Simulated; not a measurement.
# HBr: one candidate structure, part 2 of 2

Where does HBr go from the start given, LiPd type (P-6m2, No. 187)?

DFT PBE, scalar-relativistic, plane waves, PAW. The steps go on from the part before.

## (4) Rough relaxation on the coarse mesh (candidate A)

input.yaml

```yaml
crystal:
  lattice:
    - [3.5485921372, 0.0, 0.0]
    - [-1.7742960686, 3.0731709385, 0.0]
    - [0.0, 0.0, 2.7285541325]
  atoms:
    - { symbol: H, position: [0.6666666667, 0.3333333333, 0.0] }
    - { symbol: Br, position: [0.0, 0.0, 0.5] }
basis:
  ecutwfc: 420
kpoints:
  mp_grid: { grid: [6, 6, 6] }
hamiltonian:
  xc: pbe
scf:
  occupations: { method: gaussian, width: 0.1 }
  lower_state_search: "off"
output:
  forces: true
  stress: true
  eigenvalues: true
relax:
  adjacent_minimum: "off"
  f_tol: 0.04
  max_steps: 70
  cell: { stress_tol: 0.4 }
```

Launch:

```sh
$ dft run input.yaml --threads 1 --pin off --max-ram 2560MiB --backend cpu --events-out ev --progress --plain --runs-dir out
```

Standard output:

```text
Warning: RAYON_NUM_THREADS=1 ignored (pool sized by the plan → 1); use --threads N
Engine: dft, x86_64-unknown-linux-gnu
Pseudopotentials: kind: paw
Pseudopotential: H, paw, valence charge 1, recommended cutoff 420 eV (normal), H.paw
Pseudopotential: Br, paw, valence charge 7, recommended cutoff 420 eV (normal), Br.paw
Functional definition: PBE
  parameter kappa = 0.804
  parameter beta = 0.06672455060314922
  exchange = pbe_x(kappa = kappa, mu = beta*pi^2/3)
  correlation = pbe_c(beta = beta)
Crystal: 2 atoms, lattice volume = 29.756 Å³
Basis set: ecut = 420 eV, 591 PW (Γ), exchange–correlation on 48×48×40 points (8 copies of the dense FFT grid, shifted against one another)
Bands: 8, of which v1, the nominal top of the filled ones, is band 4 counted from 1 (3 counted from 0)
Symmetry: 12 space group operations
Space group: P-6m2 (ITA 187), of the structure as read, at distance tolerance 3.1e-5 Å
k-points: 28 of 216 (time reversal used)
Non-local potential: H, projectors of the file, l = 0: 2, l = 1: 1
Non-local potential: Br, projectors of the file, l = 0: 2, l = 1: 2, l = 2: 2
PAW form: soft (Blöchl's): semilocal exchange-correlation on the pseudo side does not see the compensation charge
PAW one-centre angular grid: H, 110 points (default); XC on 64 Gauss nodes
PAW one-centre angular grid: Br, 110 points (default); XC on 64 Gauss nodes
Initial density: superposition of atomic densities (neutral atoms: chi_scale 0, normalization atom), corrected by the library's trained network
Initial wavefunctions: pseudopotential atomic-orbital guess
Functional: x = pbe(κ = 0.804, μ = 0.2195149727645171), c = pbe(β = 0.06672455060314922)
SCF iter   1: F=—  HF=-2797.032061 eV  |F-HF|=—  |Δ(HF+E_count)|=         —  Δρ=6.14e-3  dr2=1.12e-2  ethr=1.77e-3  ⟨swp⟩=6.7  Hψ=1921  notcnv=0
preconditioner: auto → none  [insulator: Δε(μ)=0.224 eV  Ē_g=14.192 eV  σ=0.100 eV  W_gap=0.89  n_scr=6 (ndim 8)  ℏωp=19.3 eV  f_vac=0.000  D(μ)=0.19/eV (n_scr^D=0)  ε∞_Penn≈2.8]
SCF iter   2: F=—  HF=-2797.029596 eV  |F-HF|=—  |Δ(HF+E_count)|=   2.47e-3  Δρ=2.66e-3  dr2=1.69e-3  ethr=1.41e-4  ⟨swp⟩=1.4  Hψ=466  notcnv=0
SCF iter   3: F=—  HF=-2797.029639 eV  |F-HF|=—  |Δ(HF+E_count)|=   4.32e-5  Δρ=5.64e-4  dr2=6.93e-5  ethr=2.11e-5  ⟨swp⟩=2.2  Hψ=329  notcnv=0
SCF iter   4: F=—  HF=-2797.029646 eV  |F-HF|=—  |Δ(HF+E_count)|=   7.43e-6  Δρ=1.16e-4  dr2=2.64e-6  ethr=8.67e-7  ⟨swp⟩=2.2  Hψ=319  notcnv=0
iter 5 did not close the SCF: its close was put off for the readings that it lacked (scf_convergence_deferred on its scf_iter line)
SCF iter   5: F=-2797.029647 eV  HF=-2797.029647 eV  |F-HF|=6.99e-8  |Δ(HF+E_count)|=   1.07e-6  Δρ=1.56e-5  dr2=3.82e-8  ethr=3.30e-8  ⟨swp⟩=2.2  Hψ=320  notcnv=0
SCF iter   6: F=-2797.029647 eV  HF=-2797.029647 eV  |F-HF|=1.11e-9  |Δ(HF+E_count)|=   8.09e-8  Δρ=3.29e-6  dr2=2.39e-9  ethr=4.77e-10  ⟨swp⟩=5.2  Hψ=1313  notcnv=0
SCF 1 converged in 6 iterations: F = -2797.029647 eV  dr2 = 2.39e-9
relax step   1: F+E_penalty+E_count = -2797.02964741 eV  Δ(F+E_penalty+E_count) = +0.000e0 eV  max|allowed force component| = 2.718e-17 eV/Å  Δτ_max = 0.0000 Å  P = +3.214 GPa  Ω = 29.756 Å³  (6 SCF iters, dr2 threshold 1.00e-7 eV, accepted)
Crystal: 2 atoms, lattice volume = 30.433 Å³
Basis set: ecut = 420 eV, 603 PW (Γ), exchange–correlation on 48×48×40 points (8 copies of the dense FFT grid, shifted against one another)
Initial density: handed on by an earlier stage of this run
Initial wavefunctions: those handed on with the density
iter 1 solved again at ethr=1.42e-5 eV; its pass at ethr=3.10e-3 eV (dr2=1.14e-3 eV) is discarded
SCF iter   1: F=—  HF=-2797.102618 eV  |F-HF|=—  |Δ(HF+E_count)|=         —  Δρ=2.46e-3  dr2=1.35e-3  ethr=1.42e-5  ⟨swp⟩=3.1  Hψ=2340  notcnv=0
preconditioner: auto → none  [insulator: Δε(μ)=0.216 eV  Ē_g=14.023 eV  σ=0.100 eV  W_gap=0.87  n_scr=6 (ndim 8)  ℏωp=19.0 eV  f_vac=0.000  D(μ)=0.21/eV (n_scr^D=0)  ε∞_Penn≈2.8]
SCF iter   2: F=—  HF=-2797.102261 eV  |F-HF|=—  |Δ(HF+E_count)|=   3.57e-4  Δρ=1.03e-3  dr2=2.12e-4  ethr=1.42e-5  ⟨swp⟩=2.1  Hψ=326  notcnv=0
SCF iter   3: F=—  HF=-2797.102232 eV  |F-HF|=—  |Δ(HF+E_count)|=   2.85e-5  Δρ=1.37e-4  dr2=3.56e-6  ethr=2.65e-6  ⟨swp⟩=2.1  Hψ=334  notcnv=0
SCF iter   4: F=—  HF=-2797.102229 eV  |F-HF|=—  |Δ(HF+E_count)|=   3.01e-6  Δρ=1.55e-5  dr2=3.75e-8  ethr=4.45e-8  ⟨swp⟩=2.1  Hψ=298  notcnv=0
iter 5 did not close the SCF: its close was put off for the readings that it lacked (scf_convergence_deferred on its scf_iter line)
SCF iter   5: F=-2797.102229 eV  HF=-2797.102229 eV  |F-HF|=3.54e-10  |Δ(HF+E_count)|=   5.25e-8  Δρ=1.93e-6  dr2=5.58e-10  ethr=4.69e-10  ⟨swp⟩=2.5  Hψ=324  notcnv=0
SCF iter   6: F=-2797.102229 eV  HF=-2797.102229 eV  |F-HF|=3.64e-12  |Δ(HF+E_count)|=  5.33e-10  Δρ=1.70e-7  dr2=8.49e-12  ethr=6.98e-12  ⟨swp⟩=1.3  Hψ=696  notcnv=0
SCF 2 converged in 6 iterations: F = -2797.102229 eV  dr2 = 8.49e-12
relax step   2: F+E_penalty+E_count = -2797.10222950 eV  Δ(F+E_penalty+E_count) = -7.258e-2 eV  max|allowed force component| = 1.344e-17 eV/Å  Δτ_max = 0.0000 Å  P = +0.015 GPa  Ω = 30.433 Å³  energy of the carried Pulay correction = -2.833e-4 eV  (6 SCF iters, dr2 threshold 2.00e-7 eV, accepted)
Crystal: 2 atoms, lattice volume = 30.260 Å³
iter 1 solved again at ethr=5.62e-8 eV; its pass at ethr=3.10e-3 eV (dr2=4.49e-6 eV) is discarded
SCF iter   1: F=—  HF=-2797.102748 eV  |F-HF|=—  |Δ(HF+E_count)|=         —  Δρ=2.74e-4  dr2=1.44e-5  ethr=5.62e-8  ⟨swp⟩=4.1  Hψ=2194  notcnv=0
eigensolver tolerance schedule calibrated: the retry pair's looser diagonalisation under-reported the residual by θ = 0.69 (0.14/decade); ethr = c·dr2/N_el runs at the constant in force after the calibration composes with the one it found (an armed cap, an earlier calibration), c = 4.8e-2
preconditioner: auto → none  [insulator: Δε(μ)=0.186 eV  Ē_g=14.051 eV  σ=0.100 eV  W_gap=0.81  n_scr=6 (ndim 8)  ℏωp=19.1 eV  f_vac=0.000  D(μ)=0.26/eV (n_scr^D=0)  ε∞_Penn≈2.8]
SCF iter   2: F=—  HF=-2797.102739 eV  |F-HF|=—  |Δ(HF+E_count)|=   8.89e-6  Δρ=1.03e-4  dr2=1.64e-6  ethr=5.62e-8  ⟨swp⟩=2.6  Hψ=339  notcnv=0
iter 3 did not close the SCF: its close was put off for the readings that it lacked (scf_convergence_deferred on its scf_iter line)
SCF iter   3: F=-2797.102739 eV  HF=-2797.102739 eV  |F-HF|=2.18e-8  |Δ(HF+E_count)|=   5.96e-8  Δρ=1.25e-5  dr2=2.45e-8  ethr=9.75e-9  ⟨swp⟩=2.2  Hψ=324  notcnv=0
iter 4 did not close the SCF: its close was put off for the readings that it lacked (scf_convergence_deferred on its scf_iter line)
SCF iter   4: F=-2797.102739 eV  HF=-2797.102739 eV  |F-HF|=1.07e-10  |Δ(HF+E_count)|=   2.64e-8  Δρ=5.21e-7  dr2=8.01e-11  ethr=1.46e-10  ⟨swp⟩=2.4  Hψ=343  notcnv=0
iter 5 did not close the SCF: its close was put off for the readings that it lacked (scf_convergence_deferred on its scf_iter line)
SCF iter   5: F=-2797.102739 eV  HF=-2797.102739 eV  |F-HF|=6.82e-12  |Δ(HF+E_count)|=  1.33e-10  Δρ=1.28e-7  dr2=2.73e-12  ethr=1.00e-12  ⟨swp⟩=2.3  Hψ=340  notcnv=0
SCF iter   6: F=-2797.102739 eV  HF=-2797.102739 eV  |F-HF|=4.55e-13  |Δ(HF+E_count)|=  8.64e-12  Δρ=1.57e-8  dr2=9.53e-14  ethr=1.00e-12  ⟨swp⟩=1.0  Hψ=560  notcnv=0
SCF 3 converged in 6 iterations: F = -2797.102739 eV  dr2 = 9.53e-14
relax step   3: F+E_penalty+E_count = -2797.10273923 eV  Δ(F+E_penalty+E_count) = -5.097e-4 eV  max|allowed force component| = 3.151e-17 eV/Å  Δτ_max = 0.0000 Å  P = +0.149 GPa  Ω = 30.260 Å³  energy of the carried Pulay correction = -2.212e-4 eV  (6 SCF iters, dr2 threshold 2.00e-7 eV, accepted)
Initial wavefunctions: pseudopotential atomic-orbital guess (no wavefunctions were taken with the density)
iter 1 solved again at ethr=1.01e-5 eV; its pass at ethr=3.10e-3 eV (dr2=8.12e-4 eV) is discarded
SCF iter   1: F=—  HF=-2797.102985 eV  |F-HF|=—  |Δ(HF+E_count)|=         —  Δρ=1.25e-4  dr2=2.82e-7  ethr=1.01e-5  ⟨swp⟩=2.7  Hψ=2411  notcnv=0
eigensolver tolerance schedule: the retry pair's looser diagonalisation over-reported the residual by 2880.61 of it (diagonalisation noise at an unbounded share of the residual, at the tolerance the schedule requests for it); recorded, not acted on — ethr = c·dr2/N_el stays at c = 1.0e-1
preconditioner: auto → none  [insulator: Δε(μ)=0.187 eV  Ē_g=14.052 eV  σ=0.100 eV  W_gap=0.81  n_scr=6 (ndim 8)  ℏωp=19.1 eV  f_vac=0.000  D(μ)=0.26/eV (n_scr^D=0)  ε∞_Penn≈2.8]
SCF iter   2: F=—  HF=-2797.103008 eV  |F-HF|=—  |Δ(HF+E_count)|=   2.36e-5  Δρ=6.33e-5  dr2=7.36e-8  ethr=3.52e-9  ⟨swp⟩=3.0  Hψ=422  notcnv=0
iter 3 did not close the SCF: its close was put off for the readings that it lacked (scf_convergence_deferred on its scf_iter line)
SCF iter   3: F=-2797.103017 eV  HF=-2797.103017 eV  |F-HF|=6.53e-10  |Δ(HF+E_count)|=   8.86e-6  Δρ=1.35e-6  dr2=3.09e-10  ethr=9.20e-10  ⟨swp⟩=2.2  Hψ=322  notcnv=0
iter 4 did not close the SCF: its close was put off for the readings that it lacked (scf_convergence_deferred on its scf_iter line)
SCF iter   4: F=-2797.103017 eV  HF=-2797.103017 eV  |F-HF|=1.48e-10  |Δ(HF+E_count)|=  5.65e-10  Δρ=5.03e-7  dr2=2.96e-11  ethr=3.86e-12  ⟨swp⟩=2.5  Hψ=335  notcnv=0
iter 5 did not close the SCF: its close was put off for the readings that it lacked (scf_convergence_deferred on its scf_iter line)
SCF iter   5: F=-2797.103017 eV  HF=-2797.103017 eV  |F-HF|=1.36e-12  |Δ(HF+E_count)|=  1.53e-10  Δρ=5.57e-8  dr2=2.46e-13  ethr=1.00e-12  ⟨swp⟩=2.3  Hψ=298  notcnv=0
SCF iter   6: F=-2797.103017 eV  HF=-2797.103017 eV  |F-HF|=9.09e-13  |Δ(HF+E_count)|=  3.64e-12  Δρ=6.59e-9  dr2=6.32e-15  ethr=1.00e-12  ⟨swp⟩=2.0  Hψ=647  notcnv=0
SCF 4 converged in 6 iterations: F = -2797.103017 eV  dr2 = 6.32e-15
relax step   4: F+E_penalty+E_count = -2797.10301721 eV  Δ(F+E_penalty+E_count) = -2.780e-4 eV  max|allowed force component| = 2.226e-17 eV/Å  Δτ_max = 0.0000 Å  P = +0.153 GPa  Ω = 30.260 Å³  stress off target by 2.50e-1 GPa  SCF on the basis re-selected at this cell (its energy is not comparable with the rows above)  (6 SCF iters)
basis re-selected at this cell: Δ(F+E_penalty+E_count) = -2.780e-4 eV, ΔP = +0.003 GPa vs the last step (what re-selecting the basis moved, of the pressure what is left beyond the Pulay correction that the steps carried, after the strain that the cell walked since its last selection, with what the two solves' SCF thresholds leave and, on support functions, any second-order correction that the steps lacked; it is no measure of the basis error at this ecutwfc). This SCF's stress stands 2.50e-1 GPa from its target on what of the cell is left free (relax.cell.stress_tol is 4.00e-1 GPa) and its largest allowed force component is 2.23e-17 eV/Å (relax.f_tol is 4.00e-2 eV/Å): within both
SCF converged after 6 iterations
Free energy (F): -2797.103017 eV
Harris-Foulkes:  -2797.103017 eV  (|F-HF|=9.09e-13)
Internal energy: -2797.101725 eV  (E = F + TS)
E sigma→0 (E₀):  -2797.102371 eV
Entropy (-TS):   -0.001293 eV (-0.646 meV/atom)
Fermi energy:    4.645365 eV
--- Per-component energies (eV) ---
  E_band       = -12.642889
  E_kinetic    = 142.377436
  E_local      = -181.224377  (includes V_loc(G=0)·N_el)
  E_nonlocal   = 71.439518
  E_hartree    = 39.422375
  E_xc         = -270.594653
  E_vxc        = -111.685251  (∫ρ·V_xc dr)
  E_paw        = -2247.364441  (= ΣΔE_a)
  E_vpaw       = -12.394224  (= ΣTr[D̂ρ^β])
  E_aug_tail   = -0.000742  (compensation charges beyond the density's cutoff)
  E_ewald      = -351.156841
  E_smearing   = -0.001293  (= −TS)
  E_closure    = -0.000000  (closes the sum)
  Σ components = -2797.103017   (vs F -2797.103017, Δ=0.00e0)
--- Forces (eV/Å), atoms counted from 1 ---
  atom   1  H      0.00000000     0.00000000    -0.00000000
  atom   2  Br     0.00000000     0.00000000    -0.00000000
  max |Σ_I F_I| component: 4.80e-17 eV/Å
--- Stress (GPa, compression-positive) ---
        0.103900      -0.000000       0.000000
        0.000000       0.103900       0.000000
        0.000000       0.000000       0.250317
  P = ⅓ Tr σ = 0.1527 GPa (1.527 kbar)
--- Band table (eV; the first three rows and the last of 28) ---
  k-point 0: bands = ["-11.8156", "3.0595", "3.0595", "3.4668", "5.0367", "12.9379", "13.9607", "13.9607"]
  k-point 1: bands = ["-11.4812", "1.6139", "3.3115", "3.3115", "5.2300", "13.9004", "14.4138", "14.4138"]
  k-point 2: bands = ["-10.6537", "-1.3157", "3.8858", "3.8858", "6.0501", "13.5127", "15.6695", "15.6695"]
  k-point 27: bands = ["-9.3323", "-0.6527", "1.6161", "1.8793", "2.8103", "9.8535", "16.2708", "17.5129"]
--- Relaxed structure (3 steps of the walk, 3 accepted, 1 SCFs on fresh bases) ---
  F+E_penalty+E_count = -2797.10301721 eV   max|allowed force component| = 2.226e-17 eV/Å   (the final SCF, on the basis selected at the relaxed cell)
  cell:  # Å, volume = 30.2601 Å³
    - [3.489419034517187, 4.234537738194341e-32, -2.3012933875540944e-18]
    - [-1.7447095172585936, 3.0219255283408533, 1.1506466937770486e-18]
    - [-1.7694914884314685e-18, 1.243605669851919e-33, 2.8696819999755814]
  atoms:
    - { symbol: H, position: [0.6666666666666665, 0.33333333333333326, -9.62964972193618e-35] }
    - { symbol: Br, position: [-3.700743415524894e-17, 1.984522917627875e-33, 0.49999999999999994] }
```

It took 4 s on 1 thread of Intel Xeon Platinum 8375C at 2.90GHz (Ice Lake), shared host; peak memory 0.32 GiB.

Relaxation path:

```csv
step,E - E(step 1) (eV/cell),largest force component (eV/Å),pressure (GPa),volume (Å³)
1,0.0000,0.0000,3.21,29.76
2,-0.0726,0.0000,0.02,30.43
3,-0.0731,0.0000,0.15,30.26
4,-0.0734,0.0000,0.15,30.26
```

Step 1 is the start. Step 4 repeats the geometry before it on a plane-wave basis chosen anew for that cell, so its energy need not be comparable with the rows above.

|  | before | after | change |
| --- | --- | --- | --- |
| a (Å) | 3.549 | 3.489 | -1.7 % |
| b (Å) | 3.549 | 3.489 | -1.7 % |
| c (Å) | 2.729 | 2.870 | +5.2 % |
| volume (Å³/atom) | 14.88 | 15.13 | +1.7 % |
| shortest distance (Å) | 2.461 | 2.473 | +0.5 % |
| space group (0.01 Å) | P-6m2 | P-6m2 | same |

The run keeps the 12 symmetry operations of the start, so it could not have lowered the symmetry.

## (5) Relaxing cell and atoms (candidate A)

input.yaml

```yaml
crystal:
  lattice:
    - [3.4894190345, 0.0, 0.0]
    - [-1.7447095173, 3.0219255283, 0.0]
    - [0.0, 0.0, 2.869682]
  atoms:
    - { symbol: H, position: [0.6666666667, 0.3333333333, 0.0] }
    - { symbol: Br, position: [0.0, 0.0, 0.5] }
basis:
  ecutwfc: 420
kpoints:
  mp_grid: { grid: [18, 18, 20] }
hamiltonian:
  xc: pbe
scf:
  occupations: { method: gaussian, width: 0.1 }
output:
  forces: true
  stress: true
  eigenvalues: true
relax:
  adjacent_minimum: "off"
  f_tol: 0.01
  max_steps: 80
  cell: { stress_tol: 0.05 }
```

Launch:

```sh
$ dft run input.yaml --threads 1 --pin off --max-ram 2560MiB --backend cpu --events-out ev --progress --plain --runs-dir out
```

Standard output, cut to the lines that bear on the results:

```text
Warning: RAYON_NUM_THREADS=1 ignored (pool sized by the plan → 1); use --threads N
[...]
[... 4 set-up lines as earlier in the session ...]
[...]
Crystal: 2 atoms, lattice volume = 30.260 Å³
Basis set: ecut = 420 eV, 603 PW (Γ), exchange–correlation on 48×48×40 points (8 copies of the dense FFT grid, shifted against one another)
Bands: 8, of which v1, the nominal top of the filled ones, is band 4 counted from 1 (3 counted from 0)
[... 2 set-up lines as earlier in the session ...]
k-points: 407 of 6480 (time reversal used)
[...]
  atom   2  Br     0.00000000    -0.00000000     0.00000000
[...]
--- Stress (GPa, compression-positive) ---
       -0.033311       0.000000      -0.000000
        0.000000      -0.033311       0.000000
        0.000000       0.000000      -0.025189
  P = ⅓ Tr σ = -0.0306 GPa (-0.306 kbar)
--- Band table (eV; the first three rows and the last of 407) ---
  k-point 0: bands = ["-11.8116", "3.1158", "3.1158", "3.4261", "4.7214", "12.8070", "14.0355", "14.0355"]
[...]
--- Relaxed structure (3 steps of the walk, 3 accepted, 1 SCFs on fresh bases) ---
  F+E_penalty+E_count = -2797.06218534 eV   max|allowed force component| = 5.334e-17 eV/Å   (the final SCF, on the basis selected at the relaxed cell)
  cell:  # Å, volume = 30.4146 Å³
    - [3.4745513835784356, 2.874454101037324e-11, -2.8754697007197254e-33]
    - [-1.7372756918141112, 3.0090497649189225, -4.299375060847371e-34]
    - [-2.364772920678306e-33, -1.7735796905087293e-33, 2.909069373254211]
  atoms:
    - { symbol: H, position: [0.6666666666666665, 0.3333333333333333, 0.0] }
    - { symbol: Br, position: [-3.700743415524894e-17, -1.5295651144866925e-33, 0.5] }
```

It took 45 s on 1 thread of Intel Xeon Platinum 8375C at 2.90GHz (Ice Lake), shared host; peak memory 0.47 GiB.

The steps of the relaxation:

```csv
step,E - E(step 1) (eV/cell),largest force component (eV/Å),pressure (GPa),volume (Å³)
1,0.0000,0.0000,0.34,30.26
2,-0.0022,0.0000,0.12,30.26
3,-0.0028,0.0000,-0.03,30.41
4,-0.0029,0.0000,-0.03,30.41
```

Step 1 is the start. Step 4 repeats the geometry before it on a plane-wave basis chosen anew for that cell, so its energy need not be comparable with the rows above.

|  | before | after | change |
| --- | --- | --- | --- |
| a (Å) | 3.489 | 3.475 | -0.4 % |
| b (Å) | 3.489 | 3.475 | -0.4 % |
| c (Å) | 2.870 | 2.909 | +1.4 % |
| volume (Å³/atom) | 15.13 | 15.21 | +0.5 % |
| shortest distance (Å) | 2.473 | 2.478 | +0.2 % |
| space group (0.01 Å) | P-6m2 | P-6m2 | same |

Forces and stress were held to the start's 12 operations: a distortion of lower symmetry was not tested.

## (6) Changing settings: occupations.method methfessel_paxton, ecutwfc left out

input.yaml, as its differences from that of step 5:

```diff
@@ -8,4 +8,2 @@
     - { symbol: Br, position: [0.0, 0.0, 0.5] }
-basis:
-  ecutwfc: 420
 kpoints:
@@ -15,7 +13,7 @@
 scf:
-  occupations: { method: gaussian, width: 0.1 }
+  occupations: { method: methfessel_paxton, width: 0.1 }
 output:
   forces: true
+  eigenvalues: true
   stress: true
-  eigenvalues: true
 relax:
```

Launch:

```sh
$ dft run input.yaml --threads 1 --pin off --max-ram 2560MiB --backend cpu --events-out ev --progress --plain --runs-dir out
```

Standard output, cut to the lines that bear on the results:

```text
Warning: RAYON_NUM_THREADS=1 ignored (pool sized by the plan → 1); use --threads N
[...]
[... 4 set-up lines as earlier in the session ...]
[...]
Crystal: 2 atoms, lattice volume = 30.260 Å³
Basis set: ecut = 420 eV, 603 PW (Γ), exchange–correlation on 48×48×40 points (8 copies of the dense FFT grid, shifted against one another)
Bands: 8, of which v1, the nominal top of the filled ones, is band 4 counted from 1 (3 counted from 0)
[... 2 set-up lines as earlier in the session ...]
k-points: 407 of 6480 (time reversal used)
[...]
--- Stress (GPa, compression-positive) ---
       -0.048091      -0.000000       0.000000
       -0.000000      -0.048091       0.000000
        0.000000       0.000000       0.013135
  P = ⅓ Tr σ = -0.0277 GPa (-0.277 kbar)
--- Band table (eV; the first three rows and the last of 407) ---
  k-point 0: bands = ["-11.8111", "3.1160", "3.1160", "3.4268", "4.7266", "12.8094", "14.0351", "14.0351"]
[...]
--- Relaxed structure (3 steps of the walk, 3 accepted, 1 SCFs on fresh bases) ---
  F+E_penalty+E_count = -2797.06037351 eV   max|allowed force component| = 6.852e-17 eV/Å   (the final SCF, on the basis selected at the relaxed cell)
  cell:  # Å, volume = 30.4107 Å³
    - [3.474671641581593, 2.8745537189633892e-11, -2.0128287905079706e-33]
    - [-1.7373358208156908, 3.0091539114046646, -7.367464707657811e-34]
    - [-1.655341044474814e-33, -1.655341044474814e-33, 2.908496897244634]
  atoms:
    - { symbol: H, position: [0.6666666666666665, 0.3333333333333333, -8.552847072295026e-50] }
    - { symbol: Br, position: [-3.700743415524893e-17, 5.098550380490459e-34, 0.5] }
```

Wall time 45 s (1 thread of Intel Xeon Platinum 8375C at 2.90GHz (Ice Lake), shared host); peak memory 0.49 GiB.

| run | ending | energy change | pressure (GPa) | gap (eV) | force (eV/Å) | cycles | time |
| --- | --- | --- | --- | --- | --- | --- | --- |
| step 5 | converged | 0 | 0.0 | 0.00 | 0.00 | - | 45 s |
| variant | converged | 0.0 meV/atom (σ→0) | 0.0 | 0.00 | 0.00 | 20 | 45 s |

Changing the smearing hardly moves the energy: 0.0 meV/atom.

## (7) What came out

The summary covers parts 1 to 2.

Formation energies count from the elements, computed with the same settings in runs not shown here.

Rows marked E are candidates relaxed earlier by the same steps.

```
candidate                                                 start  space group at the end  atoms  volume (Å³/atom)  energy above the lowest (meV/atom)  gap on the mesh (eV)  formation energy (eV/atom)
       E3  structure reported for this formula (Cmc2_1, No. 36)                  Cmc2_1      4             29.53                                 0.0                  4.97                      -0.256
       E2    structure reported for this formula (Fmmm, No. 69)                  I4/mmm      2             31.08                               315.5                  1.51                      +0.060
       E1  structure reported for this formula (Fm-3m, No. 225)                   Fm-3m      2             14.50                              1136.7                  0.00                      +0.881
        A                            LiPd type (P-6m2, No. 187)                   P-6m2      2             15.21                              1252.1                  0.00                      +0.997
       E4                caesium chloride type (Pm-3m, No. 221)                   Pm-3m      2             14.84                              1563.7                  0.00                      +1.308
```

What this shows: The lowest is E3, in Cmc2_1; E2 follows 315 meV/atom higher. The ranking holds among these candidates alone. With -0.26 eV/atom the lowest lies under the elements, which doesn't yet make it stable against other compounds of them. The final runs have no spin polarisation, so no magnetic state was tried and one may lie lower.

These are semilocal Kohn-Sham gaps, which aren't the measured quantity. Such gaps usually fall short of the measured ones.
